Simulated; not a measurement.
# CO2: under pressure, part 3 of 4

This session takes CO2 and sets out to put it under pressure.

DFT PBE+D3(BJ), scalar-relativistic, plane waves, PAW.

## 4. Relaxing at 9 GPa

What is minimised here is the enthalpy; the energy can go up as the cell is squeezed.

File input.yaml:

```yaml
crystal:
  lattice:
    - [2.3923934174, -2.183538221, 0.0]
    - [2.3923934174, 2.183538221, 0.0]
    - [0.0, 0.0, 6.0542720922]
  atoms:
    - { symbol: C, position: [0.0, 0.0, 0.0] }
    - { symbol: C, position: [0.5, 0.5, 0.5] }
    - { symbol: O, position: [0.7861926494, 0.2138073506, 0.8852321836] }
    - { symbol: O, position: [0.2138073506, 0.7861926494, 0.1147678164] }
    - { symbol: O, position: [0.7138073506, 0.2861926494, 0.3852321836] }
    - { symbol: O, position: [0.2861926494, 0.7138073506, 0.6147678164] }
basis:
  ecutwfc: 420
kpoints:
  mp_grid: { grid: [8, 8, 4] }
hamiltonian:
  xc: pbe
  dispersion: d3bj
scf:
  occupations: { method: fixed }
output:
  forces: true
  stress: true
  eigenvalues: true
relax:
  adjacent_minimum: "off"
  f_tol: 0.002
  max_steps: 60
  cell: { stress_tol: 0.02, p_target: 9.0 }
```

Command:

```sh
dft run input.yaml --threads 4 --pin off --max-ram 10240MiB --backend cpu --events-out ev --progress --plain --runs-dir out
```

The log of the run:

```text
Warning: RAYON_NUM_THREADS=4 ignored (pool sized by the plan → 4); use --threads N
Engine: dft, aarch64-unknown-linux-gnu
Pseudopotentials: kind: paw
Pseudopotential: C, paw, valence charge 4, recommended cutoff 420 eV (normal), C.paw
Pseudopotential: O, paw, valence charge 6, recommended cutoff 420 eV (normal), O.paw
Functional definition: PBE
  parameter kappa = 0.804
  parameter beta = 0.06672455060314922
  exchange = pbe_x(kappa = kappa, mu = beta*pi^2/3)
  correlation = pbe_c(beta = beta)
Crystal: 6 atoms, lattice volume = 63.254 Å³
Basis set: ecut = 420 eV, 1245 PW (Γ), exchange–correlation on 48×48×90 points (8 copies of the dense FFT grid, shifted against one another)
Bands: 22, of which v1, the nominal top of the filled ones, is band 16 counted from 1 (15 counted from 0)
Symmetry: 8 space group operations
Space group: Cmce (ITA 64), of the structure as read, at distance tolerance 4.0e-5 Å
k-points: 63 of 256
Non-local potential: C, projectors of the file, l = 0: 2, l = 1: 2, l = 2: 1
Non-local potential: O, projectors of the file, l = 0: 2, l = 1: 2, l = 2: 1
PAW form: soft (Blöchl's): semilocal exchange-correlation on the pseudo side does not see the compensation charge
PAW one-centre angular grid: C, 110 points (default); XC on 64 Gauss nodes
PAW one-centre angular grid: O, 110 points (default); XC on 64 Gauss nodes
Initial density: superposition of atomic densities (neutral atoms: chi_scale 0, normalization atom), corrected by the library's trained network
Initial wavefunctions: pseudopotential atomic-orbital guess
Functional: x = pbe(κ = 0.804, μ = 0.2195149727645171), c = pbe(β = 0.06672455060314922)
SCF iter   1: F=—  HF=-2769.651300 eV  |F-HF|=—  |Δ(HF+E_count)|=         —  Δρ=6.88e-3  dr2=1.91e-2  ethr=1.77e-3  ⟨swp⟩=4.0  Hψ=5676  notcnv=0  defer=153
preconditioner: auto → none  [insulator: Δε(μ)=6.161 eV  Ē_g=16.454 eV  n_scr=16 (ndim 8)  ℏωp=26.4 eV  f_vac=0.007  ε∞_Penn≈3.6]
SCF iter   2: F=—  HF=-2769.650626 eV  |F-HF|=—  |Δ(HF+E_count)|=   6.74e-4  Δρ=3.67e-3  dr2=5.84e-3  ethr=5.97e-5  ⟨swp⟩=2.1  Hψ=2907  notcnv=0  defer=249
SCF iter   3: F=—  HF=-2769.649798 eV  |F-HF|=—  |Δ(HF+E_count)|=   8.28e-4  Δρ=1.43e-3  dr2=4.00e-4  ethr=1.82e-5  ⟨swp⟩=2.0  Hψ=2178  notcnv=0  defer=251
SCF iter   4: F=—  HF=-2769.650405 eV  |F-HF|=—  |Δ(HF+E_count)|=   6.08e-4  Δρ=3.39e-4  dr2=1.84e-5  ethr=1.25e-6  ⟨swp⟩=2.5  Hψ=2352  notcnv=0  defer=249
SCF iter   5: F=—  HF=-2769.650432 eV  |F-HF|=—  |Δ(HF+E_count)|=   2.67e-5  Δρ=4.68e-5  dr2=4.49e-7  ethr=5.76e-8  ⟨swp⟩=2.7  Hψ=2686  notcnv=0  defer=100
SCF iter   6: F=-2769.650433 eV  HF=-2769.650433 eV  |F-HF|=8.05e-9  |Δ(HF+E_count)|=   7.72e-7  Δρ=1.11e-5  dr2=3.21e-8  ethr=3.13e-10  ⟨swp⟩=10.7  Hψ=7541  notcnv=0
SCF 1 converged in 6 iterations: F = -2769.650433 eV  dr2 = 3.21e-8
relax step   1: F+E_penalty+E_count = -2769.65043285 eV  Δ(F+E_penalty+E_count) = +0.000e0 eV  max|allowed force component| = 6.935e-3 eV/Å  Δτ_max = 0.0000 Å  P = +8.890 GPa  Ω = 63.254 Å³  (6 SCF iters, dr2 threshold 1.00e-7 eV, accepted)
Crystal: 6 atoms, lattice volume = 63.062 Å³
Initial density: handed on by an earlier stage of this run
Initial wavefunctions: those handed on with the density
iter 1 solved again at ethr=4.83e-7 eV; its pass at ethr=3.10e-3 eV (dr2=1.55e-4 eV) is discarded
SCF iter   1: F=—  HF=-2769.640957 eV  |F-HF|=—  |Δ(HF+E_count)|=         —  Δρ=4.62e-4  dr2=9.58e-5  ethr=4.83e-7  ⟨swp⟩=3.0  Hψ=6639  notcnv=0  defer=233
preconditioner: auto → none  [insulator: Δε(μ)=6.194 eV  Ē_g=16.477 eV  n_scr=16 (ndim 8)  ℏωp=26.5 eV  f_vac=0.005  ε∞_Penn≈3.6]
SCF iter   2: F=—  HF=-2769.640910 eV  |F-HF|=—  |Δ(HF+E_count)|=   4.78e-5  Δρ=1.74e-4  dr2=6.81e-6  ethr=2.99e-7  ⟨swp⟩=2.0  Hψ=2034  notcnv=0  defer=164
SCF iter   3: F=—  HF=-2769.640912 eV  |F-HF|=—  |Δ(HF+E_count)|=   2.59e-6  Δρ=5.74e-5  dr2=6.60e-7  ethr=2.13e-8  ⟨swp⟩=2.8  Hψ=2438  notcnv=0  defer=170
SCF iter   4: F=—  HF=-2769.640913 eV  |F-HF|=—  |Δ(HF+E_count)|=   6.33e-7  Δρ=2.72e-5  dr2=3.61e-7  ethr=4.27e-10  ⟨swp⟩=9.0  Hψ=7331  notcnv=0
SCF iter   5: F=-2769.640913 eV  HF=-2769.640913 eV  |F-HF|=1.77e-9  |Δ(HF+E_count)|=   9.44e-8  Δρ=2.89e-6  dr2=2.09e-9  ethr=4.27e-10  ⟨swp⟩=3.1  Hψ=5727  notcnv=0
SCF 2 converged in 5 iterations: F = -2769.640913 eV  dr2 = 2.09e-9
relax step   2: F+E_penalty+E_count = -2769.64091274 eV  Δ(F+E_penalty+E_count) = +9.520e-3 eV  max|allowed force component| = 6.117e-3 eV/Å  Δτ_max = 0.0016 Å  P = +9.075 GPa  Ω = 63.062 Å³  energy of the carried Pulay correction = +1.131e-3 eV  (5 SCF iters, dr2 threshold 1.37e-7 eV, accepted)
Crystal: 6 atoms, lattice volume = 63.155 Å³
iter 1 solved again at ethr=8.28e-8 eV; its pass at ethr=3.10e-3 eV (dr2=2.65e-5 eV) is discarded
SCF iter   1: F=—  HF=-2769.645634 eV  |F-HF|=—  |Δ(HF+E_count)|=         —  Δρ=2.48e-4  dr2=2.28e-5  ethr=8.28e-8  ⟨swp⟩=2.6  Hψ=6263  notcnv=0  defer=100
preconditioner: auto → none  [insulator: Δε(μ)=6.202 eV  Ē_g=16.474 eV  n_scr=16 (ndim 8)  ℏωp=26.4 eV  f_vac=0.005  ε∞_Penn≈3.6]
SCF iter   2: F=—  HF=-2769.645604 eV  |F-HF|=—  |Δ(HF+E_count)|=   3.02e-5  Δρ=1.19e-4  dr2=3.24e-6  ethr=7.13e-8  ⟨swp⟩=2.0  Hψ=2159  notcnv=0  defer=100
SCF iter   3: F=—  HF=-2769.645604 eV  |F-HF|=—  |Δ(HF+E_count)|=   3.23e-7  Δρ=5.21e-5  dr2=1.04e-6  ethr=1.01e-8  ⟨swp⟩=2.0  Hψ=2256  notcnv=0  defer=100
SCF iter   4: F=—  HF=-2769.645604 eV  |F-HF|=—  |Δ(HF+E_count)|=   1.46e-7  Δρ=1.58e-5  dr2=3.95e-8  ethr=3.24e-9  ⟨swp⟩=3.0  Hψ=2662  notcnv=0  defer=100
SCF iter   5: F=-2769.645604 eV  HF=-2769.645604 eV  |F-HF|=3.11e-10  |Δ(HF+E_count)|=   8.93e-9  Δρ=1.56e-6  dr2=4.45e-10  ethr=9.32e-11  ⟨swp⟩=7.2  Hψ=6201  notcnv=0
SCF 3 converged in 5 iterations: F = -2769.645604 eV  dr2 = 4.45e-10
relax step   3: F+E_penalty+E_count = -2769.64560367 eV  Δ(F+E_penalty+E_count) = -4.691e-3 eV  max|allowed force component| = 1.807e-3 eV/Å  Δτ_max = 0.0012 Å  P = +9.000 GPa  Ω = 63.155 Å³  energy of the carried Pulay correction = +5.843e-4 eV  (5 SCF iters, dr2 threshold 2.98e-8 eV, accepted)
[... 9 lines left out ...]
relax step   4: F+E_penalty+E_count = -2769.64478987 eV  Δ(F+E_penalty+E_count) = +8.138e-4 eV  max|allowed force component| = 1.790e-3 eV/Å  Δτ_max = 0.0000 Å  P = +8.983 GPa  Ω = 63.155 Å³  stress off target by 1.15e-1 GPa  SCF on the basis re-selected at this cell (its energy is not comparable with the rows above)  (5 SCF iters)
[... 9 lines left out ...]
relax step   5: F+E_penalty+E_count = -2769.64443757 eV  Δ(F+E_penalty+E_count) = +3.523e-4 eV  max|allowed force component| = 2.248e-3 eV/Å  Δτ_max = 0.0012 Å  P = +8.987 GPa  Ω = 63.148 Å³  energy of the carried Pulay correction = -5.224e-5 eV  (4 SCF iters, dr2 threshold 3.29e-8 eV, accepted)
[... 9 lines left out ...]
relax step   6: F+E_penalty+E_count = -2769.64399994 eV  Δ(F+E_penalty+E_count) = +4.376e-4 eV  max|allowed force component| = 5.667e-2 eV/Å  Δτ_max = 0.0005 Å  P = +9.265 GPa  Ω = 63.142 Å³  energy of the carried Pulay correction = -2.641e-5 eV  (5 SCF iters, dr2 threshold 4.59e-9 eV, rejected (line search))
[... 10 lines left out ...]
relax step   7: F+E_penalty+E_count = -2769.64434609 eV  Δ(F+E_penalty+E_count) = +9.147e-5 eV  max|allowed force component| = 4.957e-4 eV/Å  Δτ_max = 0.0001 Å  P = +9.001 GPa  Ω = 63.147 Å³  energy of the carried Pulay correction = -4.829e-5 eV  (7 SCF iters, accepted)
[... 8 lines left out ...]
relax step   8: F+E_penalty+E_count = -2769.64440781 eV  Δ(F+E_penalty+E_count) = -6.171e-5 eV  max|allowed force component| = 5.267e-4 eV/Å  Δτ_max = 0.0000 Å  P = +9.002 GPa  Ω = 63.147 Å³  stress off target by 2.58e-2 GPa  SCF on the basis re-selected at this cell (its energy is not comparable with the rows above)  (5 SCF iters)
[... 10 lines left out ...]
relax step   9: F+E_penalty+E_count = -2769.64433424 eV  Δ(F+E_penalty+E_count) = +7.357e-5 eV  max|allowed force component| = 1.972e-4 eV/Å  Δτ_max = 0.0003 Å  P = +8.999 GPa  Ω = 63.146 Å³  energy of the carried Pulay correction = -2.152e-5 eV  (5 SCF iters, dr2 threshold 1.67e-9 eV, accepted)
iter 1 solved again at ethr=3.73e-8 eV; its pass at ethr=3.10e-3 eV (dr2=1.19e-5 eV) is discarded
SCF iter   1: F=—  HF=-2769.644375 eV  |F-HF|=—  |Δ(HF+E_count)|=         —  Δρ=9.19e-6  dr2=5.76e-9  ethr=3.73e-8  ⟨swp⟩=3.9  Hψ=9706  notcnv=0  defer=218
preconditioner: auto → none  [insulator: Δε(μ)=6.212 eV  Ē_g=16.478 eV  n_scr=16 (ndim 8)  ℏωp=26.4 eV  f_vac=0.005  ε∞_Penn≈3.6]
SCF iter   2: F=—  HF=-2769.644355 eV  |F-HF|=—  |Δ(HF+E_count)|=   2.03e-5  Δρ=4.73e-6  dr2=1.82e-9  ethr=1.80e-11  ⟨swp⟩=3.0  Hψ=3033  notcnv=0  defer=141
SCF iter   3: F=—  HF=-2769.644355 eV  |F-HF|=—  |Δ(HF+E_count)|=   7.03e-9  Δρ=2.08e-6  dr2=2.03e-9  ethr=5.69e-12  ⟨swp⟩=2.0  Hψ=2294  notcnv=0  defer=141
SCF iter   4: F=—  HF=-2769.644355 eV  |F-HF|=—  |Δ(HF+E_count)|=  2.22e-10  Δρ=2.46e-7  dr2=2.34e-11  ethr=5.69e-12  ⟨swp⟩=3.0  Hψ=2712  notcnv=0  defer=141
SCF iter   5: F=-2769.644355 eV  HF=-2769.644355 eV  |F-HF|=1.82e-12  |Δ(HF+E_count)|=  9.09e-13  Δρ=1.01e-7  dr2=2.62e-12  ethr=1.00e-12  ⟨swp⟩=11.8  Hψ=7910  notcnv=0
SCF 10 converged in 5 iterations: F = -2769.644355 eV  dr2 = 2.62e-12
relax step  10: F+E_penalty+E_count = -2769.64435482 eV  Δ(F+E_penalty+E_count) = -2.059e-5 eV  max|allowed force component| = 1.854e-4 eV/Å  Δτ_max = 0.0000 Å  P = +9.000 GPa  Ω = 63.146 Å³  stress off target by 1.19e-2 GPa  SCF on the basis re-selected at this cell (its energy is not comparable with the rows above)  (5 SCF iters)
basis re-selected at this cell: Δ(F+E_penalty+E_count) = -2.059e-5 eV, ΔP = +0.000 GPa vs the last step (what re-selecting the basis moved, of the pressure what is left beyond the Pulay correction that the steps carried, after the strain that the cell walked since its last selection, with what the two solves' SCF thresholds leave and, on support functions, any second-order correction that the steps lacked; it is no measure of the basis error at this ecutwfc). This SCF's stress stands 1.19e-2 GPa from its target on what of the cell is left free (relax.cell.stress_tol is 2.00e-2 GPa) and its largest allowed force component is 1.85e-4 eV/Å (relax.f_tol is 2.00e-3 eV/Å): within both
SCF converged after 5 iterations
Free energy (F): -2769.644355 eV
Harris-Foulkes:  -2769.644355 eV  (|F-HF|=1.82e-12)
Internal energy: -2769.644355 eV  (E = F + TS)
E sigma→0 (E₀):  -2769.644355 eV
Fermi energy:    1.169005 eV
--- Per-component energies (eV) ---
  E_band       = -212.621687
  E_kinetic    = 876.610076
  E_local      = -1961.716059  (includes V_loc(G=0)·N_el)
  E_nonlocal   = 250.873586
  E_hartree    = 633.261551
  E_xc         = -384.678601
  E_vxc        = -486.442919  (∫ρ·V_xc dr)
  E_paw        = -832.508310  (= ΣΔE_a)
  E_vpaw       = -158.479342  (= ΣTr[D̂ρ^β])
  E_aug_tail   = 0.009864  (compensation charges beyond the density's cutoff)
  E_ewald      = -1350.877376
  E_disp       = -0.619085  (pairwise vdW)
  E_smearing   = -0.000000  (= −TS)
  E_closure    = -0.000000  (closes the sum)
  Σ components = -2769.644355   (vs F -2769.644355, Δ=0.00e0)
--- Forces (eV/Å), atoms counted from 1 ---
  atom   1  C      0.00000000     0.00000000     0.00000000
  atom   2  C      0.00000000    -0.00000000     0.00000000
  atom   3  O     -0.00000000    -0.00018539     0.00003577
  atom   4  O      0.00000000     0.00018539    -0.00003577
  atom   5  O      0.00000000     0.00018539     0.00003577
  atom   6  O     -0.00000000    -0.00018539    -0.00003577
  max |Σ_I F_I| component: 3.94e-31 eV/Å
--- Stress (GPa, compression-positive) ---
        9.000298       0.000000      -0.000000
        0.000000       8.988099       0.000000
       -0.000000       0.000000       9.010125
  P = ⅓ Tr σ = 8.9995 GPa (89.995 kbar)
--- Band table (eV; the first three rows and the last of 63) ---
  k-point 0: bands = ["-20.3233", "-19.8911", "-18.8395", "-18.6159", "-4.9800", "-4.5421", "-4.4940", "-3.3286", "-2.3159", "-2.2561", "-2.2090", "-2.1305", "-0.4492", "-0.4384", "0.1694", "0.2122", "7.3812", "8.1483", "8.2075", "8.4308", "9.9713", "11.3884"]
  k-point 1: bands = ["-20.2703", "-19.9688", "-18.7923", "-18.6383", "-5.0205", "-4.6907", "-4.1785", "-3.2705", "-2.4176", "-2.3294", "-2.2935", "-2.1637", "-0.3450", "-0.3423", "0.1085", "0.1158", "7.5283", "8.2654", "8.2673", "8.7335", "9.6890", "10.7607"]
  k-point 2: bands = ["-20.1310", "-20.1310", "-18.7039", "-18.7039", "-4.9254", "-4.9254", "-3.5832", "-3.5832", "-2.4900", "-2.4900", "-2.2340", "-2.2340", "-0.1139", "-0.1139", "-0.1007", "-0.1007", "7.8895", "7.8895", "8.9573", "8.9573", "9.6617", "9.6617"]
  k-point 62: bands = ["-19.5901", "-19.5901", "-18.8983", "-18.8983", "-5.3341", "-5.3341", "-4.5456", "-4.5456", "-3.3781", "-3.3781", "-3.1178", "-3.1178", "-0.0753", "-0.0753", "0.6014", "0.6014", "9.4338", "9.4338", "10.1975", "10.1975", "12.8131", "12.8131"]
--- Relaxed structure (7 steps of the walk, 6 accepted, 3 SCFs on fresh bases) ---
  F+E_penalty+E_count = -2769.64435482 eV   max|allowed force component| = 1.854e-4 eV/Å   (the final SCF, on the basis selected at the relaxed cell)
  cell:  # Å, volume = 63.1457 Å³
    - [2.3870577376705806, -2.180897682568686, -6.558547151942608e-33]
    - [2.3870577376705806, 2.180897682568686, -4.6587290866752837e-33]
    - [-1.4339446803170938e-32, 2.6338021890768075e-33, 6.064784188214937]
  atoms:
    - { symbol: C, position: [8.275575867783997e-21, -8.275575867784126e-21, -6.062621647774171e-21] }
    - { symbol: C, position: [0.5, 0.5, 0.5000000000000001] }
    - { symbol: O, position: [0.7863709600370037, 0.21362903996299631, 0.8850358426978128] }
    - { symbol: O, position: [0.21362903996299631, 0.7863709600370037, 0.11496415730218724] }
    - { symbol: O, position: [0.7136290399629963, 0.28637096003700363, 0.38503584269781277] }
    - { symbol: O, position: [0.28637096003700363, 0.7136290399629963, 0.6149641573021873] }
```

It took 25 s on 4 threads of Arm Neoverse N1, shared host; peak memory 0.39 GiB.

Step by step:

| step | E - E(step 1) (eV/cell) | largest force component (eV/Å) | pressure (GPa) | volume (Å³) |
| --- | --- | --- | --- | --- |
| 1 | 0.0000 | 0.0069 | 8.89 | 63.25 |
| 2 | 0.0095 | 0.0061 | 9.08 | 63.06 |
| 3 | 0.0048 | 0.0018 | 9.00 | 63.15 |
| 4 | 0.0056 | 0.0018 | 8.98 | 63.15 |
| 5 | 0.0060 | 0.0022 | 8.99 | 63.15 |
| 6 | 0.0064 | 0.0567 | 9.26 | 63.14 |
| 7 | 0.0061 | 0.0005 | 9.00 | 63.15 |
| 8 | 0.0060 | 0.0005 | 9.00 | 63.15 |
| 9 | 0.0061 | 0.0002 | 9.00 | 63.15 |
| 10 | 0.0061 | 0.0002 | 9.00 | 63.15 |

Step 1 is the start. Steps 4, 8, 10 each repeat the geometry before them on a plane-wave basis chosen anew, so the energy can jump there without any move. Step 6 was tried and not accepted.

Lengths and angles in the start's conventional setting:

«Before» is this run's own start.

|  | before | after | change |
| --- | --- | --- | --- |
| a (Å) | 4.785 | 4.774 | -0.2 % |
| b (Å) | 4.367 | 4.362 | -0.1 % |
| c (Å) | 6.054 | 6.065 | +0.2 % |
| volume (Å³/atom) | 10.54 | 10.52 | -0.2 % |
| shortest distance (Å) | 1.164 | 1.164 | 0.0 % |
| space group (0.01 Å) | Cmce | Cmce | same |

The run keeps the 8 symmetry operations of the start, so it could not have lowered the symmetry.

(Continued in part 4 of 4.)
